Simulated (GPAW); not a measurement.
# Ge2Sb2Te5 (Cm) in GPAW: equation of state with LDA

Aim: the equation of state of Ge2Sb2Te5 with LDA.

Everything below comes from runs of GPAW 26.7.0. Logs are shortened: lines on timing, memory, paths and dates and some standing lists are left out, and cuts for length are marked. The log counts tension as positive stress, the text compression.

### Step 1. The structure

The structure is monoclinic, space group Cm (No. 8). The conventional cell has a = 13.678 Å, b = 6.132 Å, c = 9.672 Å, α = 90.00°, β = 134.93°, γ = 90.00°. Te (site symmetry m) has 2 Ge at 2.85 to 3.19 Å and 3 Sb at 3.07 to 3.14 Å as nearest neighbours. Around Te (site symmetry m) lie 2 Sb at 2.95 to 3.20 Å and 3 Ge at 3.07 to 3.08 Å. Around Te (site symmetry m) lie 3 Ge at 2.82 to 3.07 Å and 2 Sb at 3.14 to 3.19 Å. Around Te (site symmetry m) lie 2 Ge at 2.95 to 3.00 Å and 2 Sb at 3.02 to 3.06 Å. Te (site symmetry m) is surrounded by 3 Sb at 2.98 to 3.07 Å and 2 Ge at 3.05 to 3.20 Å. Sb (site symmetry m) has 6 Te at 2.95 to 3.19 Å as nearest neighbours. Around Sb (site symmetry m) lie 6 Te at 2.98 to 3.20 Å. Ge (site symmetry m) has 6 Te at 2.82 to 3.19 Å as nearest neighbours.

The cell comes from a database or a generator and needn't be the stable form of this composition.

### Step 2. Equation of state, LDA

run.py

```python
from ase import Atoms
from ase.eos import EquationOfState
from ase.io import Trajectory
from ase.units import GPa
from ase.parallel import parprint
from gpaw import GPAW, PW

atoms = Atoms(['Te', 'Te', 'Te', 'Te', 'Te', 'Sb', 'Sb', 'Ge', 'Ge'],
              cell=[[6.839136, -3.066006, 0.0],
                    [6.839136, 3.066006, 0.0],
                    [-6.830977, 0.0, 6.847609]],
              scaled_positions=[[0.594702, 0.594702, 0.386433],
                                [0.795288, 0.795288, 0.196112],
                                [0.008324, 0.008324, 0.006435],
                                [0.206519, 0.206519, 0.809803],
                                [0.399959, 0.399959, 0.597118],
                                [0.901708, 0.901708, 0.587873],
                                [0.11187, 0.11187, 0.417352],
                                [0.284287, 0.284287, 0.18783],
                                [0.497343, 0.497343, 0.011044]],
              pbc=True)

traj = Trajectory('eos.traj', 'w')
volumes, energies = [], []
for x in [0.94, 0.96, 0.98, 1.0, 1.02, 1.04, 1.06]:
    a = atoms.copy()
    a.set_cell(atoms.cell * x**(1 / 3), scale_atoms=True)
    calc = GPAW(mode=PW(600),
                xc='LDA',
                kpts={'size': (4, 4, 3), 'gamma': True},
                occupations={'name': 'fermi-dirac', 'width': 0.05},
                nbands=56,
                convergence={'density': 1e-05, 'energy': 1e-05},
                maxiter=150,
                txt=f'eos-{x:.2f}.txt')
    a.calc = calc
    energies.append(a.get_potential_energy(force_consistent=True))
    volumes.append(a.get_volume())
    p = -a.get_stress()[:3].mean() / GPa
    calc.write(f'eos-{x:.2f}.gpw')
    traj.write(a)
    parprint(f'{x:.2f} {volumes[-1]:10.4f} A^3 {energies[-1]:14.6f} eV {p:9.3f} GPa', flush=True)

v0, e0, B = EquationOfState(volumes, energies, eos='birchmurnaghan').fit()
parprint(f'V0 = {v0:.4f} A^3, E0 = {e0:.6f} eV, B0 = {B / GPa:.2f} GPa')
```

Potentials or basis: the program's PAW data sets (release 1.2.1) made for this functional, pw.

On the command line:

```console
OMP_NUM_THREADS=1 mpirun -n 4 gpaw python run.py
```

Log:

```text
__  _  _
 | _ |_)|_||  |
 |__||  | ||/\| - 26.7.0

Input parameters:
  mode=PW(ecut=600.0),
  convergence={'density': 1e-05, 'energy': 1e-05},
  kpts=MonkhorstPack(size=(4, 4, 3), gamma=True),
  maxiter=150,
  nbands=56,
  occupations=Occupations(name='fermi-dirac', width=0.05),
  xc=XC(name='LDA')

Diagonalizing LCAO Hamiltonian
Converting LCAO to pw mode

       Te
                 Te              Sb

          Sb              Te

                    Ge              Te
              Te             Ge

Atoms  # Å, Bohr magnetons
|   | symbol |         x |         y |        z |    initial magnetic moments |
|---|--------|-----------|-----------|----------|-----------------------------|
| 0 |     Te |  5.382611 | -0.000000 | 2.592124 | ( 0.0000,  0.0000,  0.0000) |
| 1 |     Te |  9.343811 | -0.000000 | 1.315485 | ( 0.0000,  0.0000,  0.0000) |
| 2 |     Te |  0.068474 | -0.000000 | 0.043165 | ( 0.0000,  0.0000,  0.0000) |
| 3 |     Te | -2.651664 |  0.000000 | 5.432015 | ( 0.0000,  0.0000,  0.0000) |
| 4 |     Te |  1.363436 | -0.000000 | 4.005362 | ( 0.0000,  0.0000,  0.0000) |
| 5 |     Sb |  8.148256 | -0.000000 | 3.943348 | ( 0.0000,  0.0000,  0.0000) |
| 6 |     Sb | -1.293772 |  0.000000 | 2.799523 | ( 0.0000,  0.0000,  0.0000) |
| 7 |     Ge |  2.552304 | -0.000000 | 1.259930 | ( 0.0000,  0.0000,  0.0000) |
| 8 |     Ge |  6.590020 | -0.000000 | 0.074081 | ( 0.0000,  0.0000,  0.0000) |

Unit cell  # Å
| periodic |         x |         y |        z |  lengths |     angles |
|----------|-----------|-----------|----------|----------|------------|
|      yes |  6.699523 | -3.003417 | 0.000000 | 7.341942 | 130.124446 |
|      yes |  6.699523 |  3.003417 | 0.000000 | 7.341942 | 130.124446 |
|      yes | -6.691530 |  0.000000 | 6.707823 | 9.474780 |  48.293685 |

Number of symmetries: 2
Symmetry operations  # r_c * U_cc + t_c -> r_c
|   | kind |            matrix            |
|---|------|------------------------------|
| 0 |  E   |  1, 0, 0,  0, 1, 0,  0, 0, 1 |
| 1 |  σ   |  0, 1, 0,  1, 0, 0,  0, 0, 1 |

BZ-sampling:
  Number of BZ points: 48
  Number of IBZ points: 17

  Monkhorst-Pack size: [4, 4, 3]
  Monkhorst-Pack shift: [0.125, 0.125, 0.0]

K-points  # in reciprocal-cell coordinates
|     |                                coordinates |     weight |
|-----|--------------------------------------------|------------|
|   0 | (  0.00000000,   0.00000000,   0.00000000) | 0.02083333 |
|   1 | (  0.00000000,   0.00000000,   0.33333333) | 0.04166667 |
|   2 | (  0.25000000,  -0.25000000,   0.00000000) | 0.04166667 |
|   3 | (  0.25000000,  -0.25000000,   0.33333333) | 0.08333333 |
|   4 | (  0.25000000,   0.00000000,  -0.33333333) | 0.08333333 |
|   5 | (  0.25000000,   0.00000000,   0.00000000) | 0.08333333 |
|   6 | (  0.25000000,   0.00000000,   0.33333333) | 0.08333333 |
|   7 | (  0.25000000,   0.25000000,  -0.33333333) | 0.04166667 |
|   8 | (  0.25000000,   0.25000000,   0.00000000) | 0.04166667 |
|   9 | (  0.25000000,   0.25000000,   0.33333333) | 0.04166667 |
| ... |                                            |            |
|  16 | (  0.50000000,   0.50000000,   0.33333333) | 0.04166667 |

Plane wave coefficients: 9031
Cutoff: 600.0 eV

Spin-components: 1 (collinear spins)
Bands:           56
Projectors:      47
Spin-degeneracy: 2
Datatype:        complex128

Parallelization:
  kpt:    4
  domain: 1
  band:   1

Density:
  Valence electrons: 68.0
  Components: 1
  Grid points: [42 42 54]
  Charge: 0.0  # |e|

Potential:
  Grid points: [42 42 54]

species:
  Te:
    name:    Tellurium
    Z:       52.0
    valence: 6
    core:    46
    charge:  0.0  # [|e|]
    compensation charges:
      type: gauss
      rc: 0.36  # [Å]
      lmax: 2
    cutoffs:
      filter: 2.09  # [Å]
      core: 3.17  # [Å]
    projectors
    | kind |    occ | energy [eV] | rcut [Å] |
    |------|--------|-------------|----------|
    |   5s |  2.000 |     -15.337 |    1.180 |
    |   5p |  4.000 |      -6.113 |    1.196 |
    |    s |        |      11.875 |    1.180 |
    |    p |        |      21.098 |    1.196 |
    |    d |        |       0.000 |    1.238 |

    Using partial waves for Te as LCAO basis

  Sb:
    name:    Antimony
    Z:       51.0
    valence: 15
    core:    36
    charge:  0.0  # [|e|]
    compensation charges:
      type: gauss
      rc: 0.36  # [Å]
      lmax: 2
    cutoffs:
      filter: 2.23  # [Å]
      core: 2.23  # [Å]
    projectors
    | kind |    occ | energy [eV] | rcut [Å] |
    |------|--------|-------------|----------|
    |   5s |  2.000 |     -13.069 |    1.154 |
    |   5p |  3.000 |      -4.994 |    1.233 |
    |   4d | 10.000 |     -33.564 |    1.196 |
    |    s |        |      14.142 |    1.154 |
    |    p |        |      22.217 |    1.233 |
    |    d |        |      -6.353 |    1.196 |

    Using partial waves for Sb as LCAO basis

  Ge:
    name:    Germanium
    Z:       32.0
    valence: 4
    core:    28
    charge:  0.0  # [|e|]
    compensation charges:
      type: gauss
      rc: 0.32  # [Å]
      lmax: 2
    cutoffs:
      filter: 1.77  # [Å]
      core: 3.42  # [Å]
    projectors
    | kind |    occ | energy [eV] | rcut [Å] |
    |------|--------|-------------|----------|
    |   4s |  2.000 |     -11.940 |    1.005 |
    |   4p |  2.000 |      -4.047 |    1.005 |
    |    s |        |      15.272 |    1.005 |
    |    p |        |      23.164 |    1.005 |
    |    d |        |       0.000 |    1.005 |

    Using partial waves for Ge as LCAO basis

Reference energy: -1389487.988757  # eV

eigensolver:
  PPCG
  Converge bands: occupied
  niter=2

density mixing:
  MSR1-Mixer
  Pratt-step length: 0.05
  Maximum mixing coefficient: 0.75
  Old densities: 10
  SVD Regularization: 0.005
  Good broyden scale: 1.0
  Trust region scale: 1.0
  Backstep threshold: 4.0
  History deletion threshold: 6.0
  Fourier metric: weight=20.0, sigma=0.015

occupation numbers:
  Fermi-Dirac:
    width: 0.0500  # eV

poisson solver:
  ecut: 4800.0  # eV

xc functional:
  name: None

convergence criteria:
- Maximum integral of absolute [dens]ity change: 1e-05 electrons / valence electron
- Maximum [total energy] change in last 3 cyles: 1e-05 eV / valence electron
- Maximum integral of absolute [eigenst]ate change: 4e-08 eV^2 / valence electron
maximum number of iterations: 150

SCF iterations
|iter     | |      energy | eigst |  dens |
|---------|-|-------------|-------|-------|
|iter:   1| |  -40.622469 | +0.62 |       |
|iter:   2| |  -40.667841 | -1.06 | -1.36 |
|iter:   3| |  -40.508805 | -2.21 | -1.42 |
|iter:   4| |  -40.466618 | -2.76 | -1.68 |
|iter:   5| |  -40.463064 | -3.57 | -2.18 |
|iter:   6| |  -40.462446 | -4.27 | -2.64 |
|iter:   7| |  -40.462308 | -5.12 | -3.03 |
|iter:   8| |  -40.462290c| -6.14 | -3.50 |
|iter:   9| |  -40.462292c| -7.05 | -3.90 |
|iter:  10| |  -40.462290c| -7.58c| -4.33 |
|iter:  11| |  -40.462289c| -8.02c| -4.72 |
|iter:  12| |  -40.462290c| -8.11c| -5.20c|

Converged in 12 steps
Energy contributions relative to reference atoms: (reference = -1389487.988757)

Energy contributions:
  Kinetic:          49.065865
  Coulomb:         -49.521605
  Zero:              0.901604
  External:          0.000000
  Xc:              -40.901977
  Entropy:          -0.012355
  Spinorbit:         0.000000
  ----------------------------
  Free energy:     -40.468467
  Extrapolated:    -40.462290

dipole moment: (-4.875824, -0.000000, -48.898214)  # |e|*Ang

Fermi level: 5.629
Eigenvalues  # (at kpt = [0.000, 0.000, 0.000])
| band index |      eig [eV] | occ [0-2] |
|------------|---------------|-----------|
|          0 |       -23.654 |     2.000 |
|        ... |               |           |
|         26 |         2.697 |     2.000 |
|         27 |         3.806 |     2.000 |
|         28 |         4.014 |     2.000 |
|         29 |         4.043 |     2.000 |
|         30 |         4.749 |     2.000 |
|         31 |         4.992 |     2.000 |
[... 8 lines left out ...]
|         40 |         9.801 |     0.000 |
|         41 |         9.856 |     0.000 |
|        ... |               |           |
|         55 |        13.005 |     0.000 |

Gap: 0.070 eV
Transition (v -> c):
  (s=0, k=10, n=33, [0.50, 0.00, 0.00]) -> (s=0, k=10, n=34, [0.50, 0.00, 0.00])
No difference between direct/indirect transitions

Stress tensor  # eV/Ang^3
|        x |        y |        z |
|----------|----------|----------|
| 0.006795 | 0.000000 | 0.000672 |
| 0.000000 | 0.007931 | 0.000000 |
| 0.000672 | 0.000000 | 0.006240 |

# Writing to eos-0.94.gpw (mode='')
```

It took 8.4 min on 4 MPI ranks of Arm Neoverse V2, shared host; peak memory 0.8 GiB.

What came out:

```
Equilibrium volume                        : 29.38 Å³/atom (rough: see the caveat)
Bulk modulus at fixed shape and positions : 56 GPa (rough)
```

Energy against volume, from the lowest point:
```
volume (Å³/atom)  energy (meV/atom)
          29.994               0.00
          30.632               6.45
          31.270              16.72
          31.908              30.39
          32.546              47.07
          33.184              66.43
          33.823              88.15
```

Caveat: the minimum lies near or beyond the end of the volumes run; the cell was scaled at fixed shape and fractional positions, which overstates the stiffness of a crystal with free parameters, most of all of layers and chains. Spin-orbit coupling is left out, which matters for the levels of Sb, Te.
